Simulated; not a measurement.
# InGa₃N₄: a line through an energy map, part 2 of 3


DFT PBEsol, scalar-relativistic, plane waves, PAW.

## Step 4: The run at (−0.384 Å, 0.288 Å)

Input file input.yaml:

```yaml
crystal:
  lattice:
    - [3.2642268246, 0.0, 0.0]
    - [-1.6321134123, 2.8269033538, 0.0]
    - [0.0, 0.0, 10.7145263962]
  atoms:
    - { symbol: In, position: [0.0, 0.0, 0.9978541489] }
    - { symbol: Ga, position: [0.6666666667, 0.3333333333, 0.2593606317] }
    - { symbol: Ga, position: [0.6666666667, 0.3333333333, 0.7380102985] }
    - { symbol: Ga, position: [0.0, 0.0, 0.4985443663] }
    - { symbol: "N", position: [0.535457541, 0.237281587, 0.1067354037] }
    - { symbol: "N", position: [0.6666666667, 0.3333333333, 0.5561033219] }
    - { symbol: "N", position: [0.0, 0.0, 0.3167123545] }
    - { symbol: "N", position: [0.0, 0.0, 0.7953598706] }
basis:
  ecutwfc: 420
kpoints:
  mp_grid: { grid: [9, 9, 4] }
hamiltonian:
  xc: pbesol
  pseudopotentials: { kind: paw, paw: { folder: soft_1 } }
scf:
  occupations: { method: gaussian, width: 0.05 }
output:
  forces: true
  stress: true
  eigenvalues: true
  write_density: true
  write_potential: true
  elf: true
  volumetric_format: npy
```

Launch:

```bash
> dft run input.yaml --threads 4 --pin off --max-ram 8192MiB --backend cpu --events-out ev --progress --plain --runs-dir out
```

What it wrote:

```text
Warning: <dir> the record states the generating functional pbe (its physics header spells it `PBE`), which answers neither for hamiltonian.xc's functional nor for the pbesol family's — results may be inconsistent (PPs are generated against a specific XC)
Warning: <dir> the record states the generating functional pbe (its physics header spells it `PBE`), which answers neither for hamiltonian.xc's functional nor for the pbesol family's — results may be inconsistent (PPs are generated against a specific XC)
Warning: <dir> the record states the generating functional pbe (its physics header spells it `PBE`), which answers neither for hamiltonian.xc's functional nor for the pbesol family's — results may be inconsistent (PPs are generated against a specific XC)
Warning: RAYON_NUM_THREADS=4 ignored (pool sized by the plan → 4); use --threads N
Engine: dft, x86_64-unknown-linux-gnu
Pseudopotentials: kind: paw
Pseudopotential: In, paw, valence charge 13, recommended cutoff 420 eV (normal), <dir>
Pseudopotential: Ga, paw, valence charge 13, recommended cutoff 420 eV (normal), <dir>
Pseudopotential: N, paw, valence charge 5, recommended cutoff 420 eV (normal), <dir>
Functional definition: PBEsol
  exchange = pbesol_x
  correlation = pbesol_c
Crystal: 8 atoms, lattice volume = 98.870 Å³
Basis set: ecut = 420 eV, 1955 PW (Γ), exchange–correlation on 48×48×144 points (8 copies of the dense FFT grid, shifted against one another)
Bands: 44, of which v1, the nominal top of the filled ones, is band 36 counted from 1 (35 counted from 0)
Symmetry: 1 space group operations
Space group: P1 (ITA 1), of the structure as read, at distance tolerance 4.6e-5 Å
k-points: 163 of 324 (time reversal used)
Non-local potential: In, projectors of the file, l = 0: 2, l = 1: 2, l = 2: 2, l = 3: 1
Non-local potential: Ga, projectors of the file, l = 0: 2, l = 1: 2, l = 2: 3, l = 3: 1
Non-local potential: N, projectors of the file, l = 0: 2, l = 1: 2, l = 2: 1
PAW form: soft (Blöchl's): semilocal exchange-correlation on the pseudo side does not see the compensation charge
PAW frozen core: In, regenerated for the run's functional, and the local potential with it (the file was generated under x = pbe(κ = 0.804, μ = 0.2195149727645171), c = pbe(β = 0.06672455060314922))
PAW frozen core: Ga, regenerated for the run's functional, and the local potential with it (the file was generated under x = pbe(κ = 0.804, μ = 0.2195149727645171), c = pbe(β = 0.06672455060314922))
PAW frozen core: N, regenerated for the run's functional, and the local potential with it (the file was generated under x = pbe(κ = 0.804, μ = 0.2195149727645171), c = pbe(β = 0.06672455060314922))
PAW one-centre angular grid: In, 590 points (default); XC on 64 Gauss nodes
PAW one-centre angular grid: Ga, 590 points (default); XC on 64 Gauss nodes
PAW one-centre angular grid: N, 110 points (default); XC on 64 Gauss nodes
Initial density: superposition of atomic densities (chi_scale 0.1, normalization cell, long waves kept (reshape's long-wave potential 0.69 eV rms))
Initial wavefunctions: pseudopotential atomic-orbital guess
Functional: x = pbesol(κ = 0.804, μ = 0.12345679012345678), c = pbesol(β = 0.046)
SCF iter   1: F=—  HF=-18272.596041 eV  |F-HF|=—  |Δ(HF+E_count)|=         —  Δρ=9.34e-2  dr2=8.64e0  ethr=3.10e-3  ⟨swp⟩=5.9  Hψ=26214  notcnv=0  defer=2
preconditioner: auto → Resta (q_TF=auto, 2.588 Å⁻¹)  ε∞=4.9  [insulator: Δε(μ)=0.669 eV  Ē_g=16.019 eV  σ=0.050 eV  W_gap=1.00  n_scr=38 (ndim 8)  ℏωp=31.7 eV  f_vac=0.000  D(μ)=0.00/eV (n_scr^D=0)  ε∞_Penn≈4.9]
SCF iter   2: F=—  HF=-18270.911293 eV  |F-HF|=—  |Δ(HF+E_count)|=    1.68e0  Δρ=4.53e-2  dr2=2.01e0  ethr=3.10e-3  ⟨swp⟩=2.0  Hψ=10775  notcnv=0  defer=488
SCF iter   3: F=—  HF=-18270.420501 eV  |F-HF|=—  |Δ(HF+E_count)|=   4.91e-1  Δρ=8.64e-3  dr2=7.97e-2  ethr=2.79e-3  ⟨swp⟩=2.2  Hψ=9475  notcnv=0  defer=488
SCF iter   4: F=—  HF=-18270.413852 eV  |F-HF|=—  |Δ(HF+E_count)|=   6.65e-3  Δρ=4.40e-3  dr2=1.17e-2  ethr=1.11e-4  ⟨swp⟩=2.2  Hψ=14975  notcnv=0  defer=484
SCF iter   5: F=—  HF=-18270.406319 eV  |F-HF|=—  |Δ(HF+E_count)|=   7.53e-3  Δρ=1.31e-3  dr2=2.06e-3  ethr=1.63e-5  ⟨swp⟩=2.0  Hψ=13357  notcnv=0  defer=484
SCF iter   6: F=—  HF=-18270.406678 eV  |F-HF|=—  |Δ(HF+E_count)|=   3.59e-4  Δρ=3.24e-4  dr2=1.27e-4  ethr=2.86e-6  ⟨swp⟩=2.0  Hψ=11771  notcnv=0  defer=484
SCF iter   7: F=—  HF=-18270.406704 eV  |F-HF|=—  |Δ(HF+E_count)|=   2.62e-5  Δρ=1.08e-4  dr2=9.27e-6  ethr=1.76e-7  ⟨swp⟩=2.0  Hψ=12091  notcnv=0  defer=484
SCF iter   8: F=—  HF=-18270.406723 eV  |F-HF|=—  |Δ(HF+E_count)|=   1.85e-5  Δρ=5.98e-5  dr2=2.51e-6  ethr=1.29e-8  ⟨swp⟩=2.0  Hψ=12571  notcnv=0  defer=484
SCF iter   9: F=—  HF=-18270.406721 eV  |F-HF|=—  |Δ(HF+E_count)|=   1.69e-6  Δρ=1.49e-5  dr2=2.80e-7  ethr=3.48e-9  ⟨swp⟩=2.0  Hψ=12535  notcnv=0  defer=484
SCF iter  10: F=-18270.406721 eV  HF=-18270.406721 eV  |F-HF|=1.92e-9  |Δ(HF+E_count)|=   4.76e-8  Δρ=4.00e-6  dr2=1.76e-8  ethr=1.39e-10  ⟨swp⟩=14.9  Hψ=52913  notcnv=0
SCF 1 converged in 10 iterations: F = -18270.406721 eV  dr2 = 1.76e-8
SCF converged after 10 iterations
Free energy (F): -18270.406721 eV
Harris-Foulkes:  -18270.406721 eV  (|F-HF|=1.92e-9)
Internal energy: -18270.406714 eV  (E = F + TS)
E sigma→0 (E₀):  -18270.406718 eV
Entropy (-TS):   -0.000007 eV (-0.001 meV/atom)
Fermi energy:    10.232686 eV
--- Per-component energies (eV) ---
  E_band       = -23.168499
  E_kinetic    = 1068.758958
  E_local      = -5610.106463  (includes V_loc(G=0)·N_el)
  E_nonlocal   = 204.192404
  E_hartree    = 3237.830700
  E_xc         = -563.674212
  E_vxc        = -555.542563  (∫ρ·V_xc dr)
  E_paw        = -10502.513538  (= ΣΔE_a)
  E_vpaw       = -1606.135960  (= ΣTr[D̂ρ^β])
  E_aug_tail   = 0.003088  (compensation charges beyond the density's cutoff)
  E_ewald      = -6107.834888
  E_core_change = 2.937236  (= ΣΔE_core)
  E_smearing   = -0.000007  (= −TS)
  E_closure    = 0.000000  (closes the sum)
  Σ components = -18270.406721   (vs F -18270.406721, Δ=0.00e0)
--- Forces (eV/Å), atoms counted from 1 ---
  atom   1  In    -2.99912299    -1.58189925     0.21602177
  atom   2  Ga     0.70917735     0.73300902     5.13613184
  atom   3  Ga     0.00391623    -0.00077823    -0.40145447
  atom   4  Ga    -0.02593189    -0.02141357    -0.53320635
  atom   5  N      2.58468798     1.06771064    -6.33256766
  atom   6  N     -0.00654590    -0.00267502     0.53532408
  atom   7  N     -0.21241545    -0.14747500     0.96816287
  atom   8  N     -0.05375249    -0.04646756     0.41157360
  max |Σ_I F_I| component: 1.43e-5 eV/Å
--- Stress (GPa, compression-positive) ---
        2.111496       3.573160       6.889734
        3.573160      -3.746088       4.549306
        6.889734       4.549306      14.108073
  P = ⅓ Tr σ = 4.1578 GPa (41.578 kbar)
--- Band table (eV; the first three rows and the last of 163) ---
  k-point 0: bands = ["-6.3062", "-5.8968", "-5.6827", "-5.0059", "-4.3615", "-4.3613", "-4.1487", "-4.1345", "-4.1333", "-4.0793", "-3.9967", "-3.7654", "-3.7400", "-3.7367", "-3.7247", "-3.6431", "-3.5257", "-3.5253", "-3.2549", "-3.2528", "-3.1845", "-3.0940", "-3.0713", "-1.8506", "2.4397", "5.4060", "5.7504", "8.1812", "8.2183", "8.8814", "8.8847", "9.1300", "9.3205", "9.4110", "10.1148", "10.1320", "10.3232", "12.8923", "13.1846", "13.8140", "16.0982", "18.0925", "18.7298", "18.7572"]
  k-point 1: bands = ["-6.2828", "-5.9487", "-5.6612", "-5.0052", "-4.3615", "-4.3613", "-4.1579", "-4.1344", "-4.1333", "-4.0779", "-3.9966", "-3.7662", "-3.7399", "-3.7379", "-3.7204", "-3.6428", "-3.5257", "-3.5256", "-3.2569", "-3.2528", "-3.1612", "-3.0933", "-3.0094", "-1.9638", "2.7019", "4.5148", "6.6728", "8.1911", "8.2197", "8.7074", "8.8524", "8.8854", "9.2228", "9.4118", "10.0528", "10.1210", "10.8328", "12.6293", "13.1712", "13.9250", "16.1298", "18.1855", "18.7423", "18.7456"]
  k-point 2: bands = ["-6.2528", "-6.0017", "-5.6452", "-5.0044", "-4.3615", "-4.3613", "-4.1660", "-4.1344", "-4.1333", "-4.0769", "-3.9966", "-3.7672", "-3.7398", "-3.7376", "-3.7180", "-3.6426", "-3.5258", "-3.5258", "-3.2578", "-3.2528", "-3.1515", "-3.0932", "-2.9165", "-2.0935", "3.1616", "3.8164", "7.5248", "7.9657", "8.2127", "8.2213", "8.7866", "8.8751", "9.2675", "9.4156", "10.0341", "10.1192", "11.2573", "12.3101", "13.1646", "14.0068", "16.1602", "18.3035", "18.7332", "18.7566"]
  k-point 162: bands = ["-5.8954", "-5.7300", "-5.3401", "-4.7500", "-4.2585", "-4.2359", "-4.1266", "-4.0771", "-4.0342", "-3.9033", "-3.8097", "-3.7341", "-3.6344", "-3.6283", "-3.6091", "-3.5200", "-3.4756", "-3.1950", "-3.1657", "-3.0416", "-2.8240", "-2.3394", "-1.8872", "-1.1552", "3.2069", "3.7175", "3.9943", "4.9869", "5.8037", "6.3540", "6.8724", "7.2546", "7.6774", "7.8383", "8.6101", "9.2075", "12.6198", "13.8198", "14.8697", "15.0640", "15.9805", "16.5037", "16.9680", "17.5838"]
```

Wall time 7.6 s (4 threads of AMD EPYC 9R45 (Zen 5), shared host); peak memory 0.82 GiB.

Density in a lattice plane of the grid's cell (edges 3.26 and 10.71 Å, at 0.000 of the third edge), which holds In and Ga and N.

Ten even steps from '0' (0.06 e/Å³) to '9' (51.16 e/Å³):
```
00000000
00000000
00000000
00000000
00000000
00000000
00000000
00000000
00000000
91000001
00000000
00000000
00000000
00000000
00000000
00000000
00000000
00000000
00000000
21000001
```
Columns run along the first of these edges and rows up along the second, over one cell in 8 and 20 even steps from the bottom left corner. Atoms in the plane (fractional): In at (0.00, 1.00), Ga at (0.00, 0.50), N at (0.00, 0.32), N at (0.00, 0.80).

ELF in the same plane.

Values, 12 rows by 6 columns:
```
0.19 0.21 0.15 0.07 0.18 0.21
0.62 0.79 0.43 0.13 0.42 0.78
0.66 0.80 0.33 0.20 0.32 0.80
0.09 0.08 0.14 0.19 0.14 0.08
0.20 0.19 0.45 0.58 0.45 0.19
0.38 0.09 0.29 0.50 0.29 0.09
0.38 0.33 0.15 0.05 0.16 0.33
0.13 0.76 0.49 0.16 0.49 0.76
0.76 0.65 0.22 0.20 0.24 0.70
0.04 0.17 0.59 0.64 0.29 0.05
0.22 0.28 0.78 0.80 0.47 0.18
0.00 0.08 0.20 0.28 0.19 0.09
```
Columns run along the first of these edges and rows up along the second, over one cell in 6 and 12 even steps from the bottom left corner. Atoms in the plane (fractional): In at (0.00, 1.00), Ga at (0.00, 0.50), N at (0.00, 0.32), N at (0.00, 0.80).

Both are smooth fields of the valence electrons: close to the nuclei they are not physical.

The highest ELF values outside the cores: 0.86 on the N–Ga line, 0.7 Å from N; 0.84 in the shell around N, 0.6 Å from N; 0.83 beside N, off the lines to its neighbours, 0.7 Å from N.

That is 1.62 eV from the zero.

## Step 5: Changed: mp_grid.grid [7, 7, 3], occupations.method tetrahedron, eigensolver.kind davidson, ecutwfc left out, width left out

input.yaml: that of step 4 with these lines changed.

```diff
@@ -14,6 +14,4 @@
     - { symbol: "N", position: [0.0, 0.0, 0.7953598706] }
-basis:
-  ecutwfc: 420
 kpoints:
-  mp_grid: { grid: [9, 9, 4] }
+  mp_grid: { grid: [7, 7, 3] }
 hamiltonian:
@@ -22,10 +20,7 @@
 scf:
-  occupations: { method: gaussian, width: 0.05 }
+  occupations: { method: tetrahedron }
+  eigensolver: { kind: davidson }
 output:
   forces: true
+  eigenvalues: true
   stress: true
-  eigenvalues: true
-  write_density: true
-  write_potential: true
-  elf: true
-  volumetric_format: npy
```

Launch:

```bash
> dft run input.yaml --threads 4 --pin off --max-ram 8192MiB --backend cpu --events-out ev --progress --plain --runs-dir out
```

What it wrote, cut to the lines that bear on the results:

```text
Warning: output.forces, output.stress, relax.cell or npt_langevin: where a Kohn–Sham band that disperses or a degenerate level is filled in part under the method tetrahedron, the forces or the stress that this run publishes need not agree with its energy (scf.occupations.method in the [...]
Warning: <dir> the record states the generating functional pbe (its physics header spells it `PBE`), which answers neither for hamiltonian.xc's functional nor for the pbesol family's — results may be inconsistent (PPs are generated against a specific XC)
[...]
Warning: RAYON_NUM_THREADS=4 ignored (pool sized by the plan → 4); use --threads N
[...]
Fermi energy:    10.132473 eV
[...]
--- Forces (eV/Å), atoms counted from 1 ---
  atom   1  In    -3.00031134    -1.58228197     0.21534749
  atom   2  Ga     0.70979062     0.73342504     5.13821267
  atom   3  Ga     0.00379382    -0.00089781    -0.40204338
  atom   4  Ga    -0.02564158    -0.02125333    -0.53202166
  atom   5  N      2.58321694     1.06676056    -6.33187913
  atom   6  N     -0.00646428    -0.00265442     0.53455148
  atom   7  N     -0.21157189    -0.14706578     0.96635854
  atom   8  N     -0.05280402    -0.04602222     0.41153529
[...]
--- Stress (GPa, compression-positive) ---
        2.107240       3.568357       6.894195
        3.568357      -3.745415       4.552320
        6.894193       4.552319      14.090991
  P = ⅓ Tr σ = 4.1509 GPa (41.509 kbar)
--- Band table (eV; the first three rows and the last of 74) ---
[...]
```

Wall time 5.2 s (4 threads of AMD EPYC 9R45 (Zen 5), shared host); peak memory 0.57 GiB.

```csv
run,ending,energy change,pressure (GPa),gap (eV),force (eV/Å),cycles,time
step 4,converged,0,4.2,0.19,6.92,10,7.6 s
variant,converged,+0.4 meV/atom (σ→0),4.2,0.19,6.92,11,5.2 s
```

Changing the k-point mesh, smearing and solver leaves the energy as it was (+0.4 meV/atom).

## Step 6: Grid point (−0.288 Å, 0.288 Å)

input.yaml: that of step 4 with these lines changed.

```diff
@@ -10,3 +10,3 @@
     - { symbol: Ga, position: [0.0, 0.0, 0.4985443663] }
-    - { symbol: "N", position: [0.535457541, 0.237281587, 0.1067354037] }
+    - { symbol: "N", position: [0.5682598224, 0.2612945235, 0.1067354037] }
     - { symbol: "N", position: [0.6666666667, 0.3333333333, 0.5561033219] }
@@ -27,5 +27 @@
   eigenvalues: true
-  write_density: true
-  write_potential: true
-  elf: true
-  volumetric_format: npy
```

Launch:

```bash
> dft run input.yaml --threads 4 --pin off --max-ram 8192MiB --backend cpu --events-out ev --progress --plain --runs-dir out
```

What it wrote, cut to the lines that bear on the results:

```text
[...]
SCF converged after 10 iterations
Free energy (F): -18270.597751 eV
[...]
E sigma→0 (E₀):  -18270.597739 eV
Entropy (-TS):   -0.000025 eV (-0.003 meV/atom)
Fermi energy:    10.230531 eV
[...]
--- Forces (eV/Å), atoms counted from 1 ---
  atom   1  In    -1.88863296    -1.11539226     1.22458654
  atom   2  Ga     0.63767525     0.65337537     5.96747653
  atom   3  Ga     0.00229626    -0.00031204    -0.42033063
[...]
  atom   5  N      1.44818195     0.61933363    -8.17067937
  atom   6  N     -0.00371901    -0.00166037     0.55754171
  atom   7  N     -0.14600337    -0.11016333     0.97418144
  atom   8  N     -0.03174374    -0.02952511     0.43009411
[...]
--- Stress (GPa, compression-positive) ---
        0.120835       2.508434       4.782365
        2.508434      -3.974792       3.525306
        4.782365       3.525306      14.270051
  P = ⅓ Tr σ = 3.4720 GPa (34.720 kbar)
--- Band table (eV; the first three rows and the last of 163) ---
[...]
```

Wall time 5.9 s (4 threads of AMD EPYC 9R45 (Zen 5), shared host); peak memory 0.83 GiB.

On the map this point reads 1.43 eV.

## Step 7: Grid point (−0.192 Å, 0.288 Å)

input.yaml: that of step 6 with these lines changed.

```diff
@@ -10,3 +10,3 @@
     - { symbol: Ga, position: [0.0, 0.0, 0.4985443663] }
-    - { symbol: "N", position: [0.5682598224, 0.2612945235, 0.1067354037] }
+    - { symbol: "N", position: [0.6010621039, 0.2853074601, 0.1067354037] }
     - { symbol: "N", position: [0.6666666667, 0.3333333333, 0.5561033219] }
@@ -27 +27,5 @@
   eigenvalues: true
+  write_density: true
+  write_potential: true
+  elf: true
+  volumetric_format: npy
```

Launch:

```bash
> dft run input.yaml --threads 4 --pin off --max-ram 8192MiB --backend cpu --events-out ev --progress --plain --runs-dir out
```

What it wrote, cut to the lines that bear on the results:

```text
[...]
SCF converged after 10 iterations
Free energy (F): -18270.699062 eV
[...]
E sigma→0 (E₀):  -18270.699030 eV
Entropy (-TS):   -0.000064 eV (-0.008 meV/atom)
Fermi energy:    10.229061 eV
[...]
--- Forces (eV/Å), atoms counted from 1 ---
  atom   1  In    -1.04372719    -0.70695085     1.86016652
  atom   2  Ga     0.48277138     0.49055882     6.62651057
  atom   3  Ga     0.00111328    -0.00003264    -0.43550037
[...]
  atom   5  N      0.67875775     0.31745604    -9.46791879
  atom   6  N     -0.00177559    -0.00089606     0.57498751
  atom   7  N     -0.08862324    -0.07300207     0.98223721
  atom   8  N     -0.01729536    -0.01693122     0.44492245
[...]
--- Stress (GPa, compression-positive) ---
       -1.421637       1.537116       2.954694
        1.537116      -4.021529       2.413641
        2.954694       2.413641      14.728947
  P = ⅓ Tr σ = 3.0953 GPa (30.953 kbar)
--- Band table (eV; the first three rows and the last of 163) ---
[...]
```

It took 7.6 s on 4 threads of AMD EPYC 9R45 (Zen 5), shared host; peak memory 0.84 GiB.

Energy on the map's scale: 1.33 eV.

## Step 8: Point (−0.096 Å, 0.288 Å)

input.yaml: that of step 7 with these lines changed.

```diff
@@ -10,3 +10,3 @@
     - { symbol: Ga, position: [0.0, 0.0, 0.4985443663] }
-    - { symbol: "N", position: [0.6010621039, 0.2853074601, 0.1067354037] }
+    - { symbol: "N", position: [0.6338643853, 0.3093203967, 0.1067354037] }
     - { symbol: "N", position: [0.6666666667, 0.3333333333, 0.5561033219] }
```

Launch:

```bash
> dft run input.yaml --threads 4 --pin off --max-ram 8192MiB --backend cpu --events-out ev --progress --plain --runs-dir out
```

What it wrote, cut to the lines that bear on the results:

```text
[...]
SCF converged after 10 iterations
Free energy (F): -18270.742546 eV
[...]
E sigma→0 (E₀):  -18270.742491 eV
Entropy (-TS):   -0.000110 eV (-0.014 meV/atom)
Fermi energy:    10.227116 eV
[...]
--- Forces (eV/Å), atoms counted from 1 ---
  atom   1  In    -0.42524840    -0.34196678     2.19913392
  atom   2  Ga     0.26087106     0.26295231     7.04972292
  atom   3  Ga     0.00033132     0.00004722    -0.44522618
[...]
  atom   5  N      0.21764771     0.12827090   -10.23364086
  atom   6  N     -0.00057697    -0.00036340     0.58603589
  atom   7  N     -0.04015359    -0.03631087     0.98888283
  atom   8  N     -0.00759390    -0.00760091     0.45445008
[...]
--- Stress (GPa, compression-positive) ---
       -2.557699       0.697186       1.360916
        0.697186      -3.823336       1.228089
        1.360916       1.228089      15.163825
  P = ⅓ Tr σ = 2.9276 GPa (29.276 kbar)
--- Band table (eV; the first three rows and the last of 163) ---
[...]
```

Run time: 7.7 s. Hardware: 4 threads of AMD EPYC 9R45 (Zen 5), shared host; peak memory 0.85 GiB.

That is 1.28 eV from the zero.

## Step 9: Point (0.000 Å, 0.288 Å)

input.yaml: that of step 8 with these lines changed.

```diff
@@ -10,3 +10,3 @@
     - { symbol: Ga, position: [0.0, 0.0, 0.4985443663] }
-    - { symbol: "N", position: [0.6338643853, 0.3093203967, 0.1067354037] }
+    - { symbol: "N", position: [0.6666666667, 0.3333333333, 0.1067354037] }
     - { symbol: "N", position: [0.6666666667, 0.3333333333, 0.5561033219] }
@@ -27,5 +27 @@
   eigenvalues: true
-  write_density: true
-  write_potential: true
-  elf: true
-  volumetric_format: npy
```

Launch:

```bash
> dft run input.yaml --threads 4 --pin off --max-ram 8192MiB --backend cpu --events-out ev --progress --plain --runs-dir out
```

What it wrote, cut to the lines that bear on the results:

```text
[...]
SCF converged after 10 iterations
Free energy (F): -18270.752919 eV
[...]
E sigma→0 (E₀):  -18270.752852 eV
Entropy (-TS):   -0.000135 eV (-0.017 meV/atom)
Fermi energy:    10.226618 eV
[...]
--- Forces (eV/Å), atoms counted from 1 ---
  atom   1  In     0.00000000     0.00000000     2.30117298
  atom   2  Ga     0.00000000     0.00000000     7.19534766
  atom   3  Ga    -0.00000000     0.00000000    -0.44851453
[...]
  atom   5  N     -0.00000000     0.00000000   -10.48298197
  atom   6  N      0.00000000    -0.00000000     0.58975107
  atom   7  N      0.00000000     0.00000000     0.99149916
  atom   8  N      0.00000000     0.00000000     0.45770614
[...]
--- Stress (GPa, compression-positive) ---
       -3.341792       0.000000      -0.000000
        0.000000      -3.341792      -0.000000
       -0.000000       0.000000      15.343374
  P = ⅓ Tr σ = 2.8866 GPa (28.866 kbar)
--- Band table (eV; the first three rows and the last of 43) ---
[...]
```

Wall time 1.8 s (4 threads of AMD EPYC 9R45 (Zen 5), shared host); peak memory 0.51 GiB.

On the map this point reads 1.27 eV.

(Continued in part 3 of 3.)
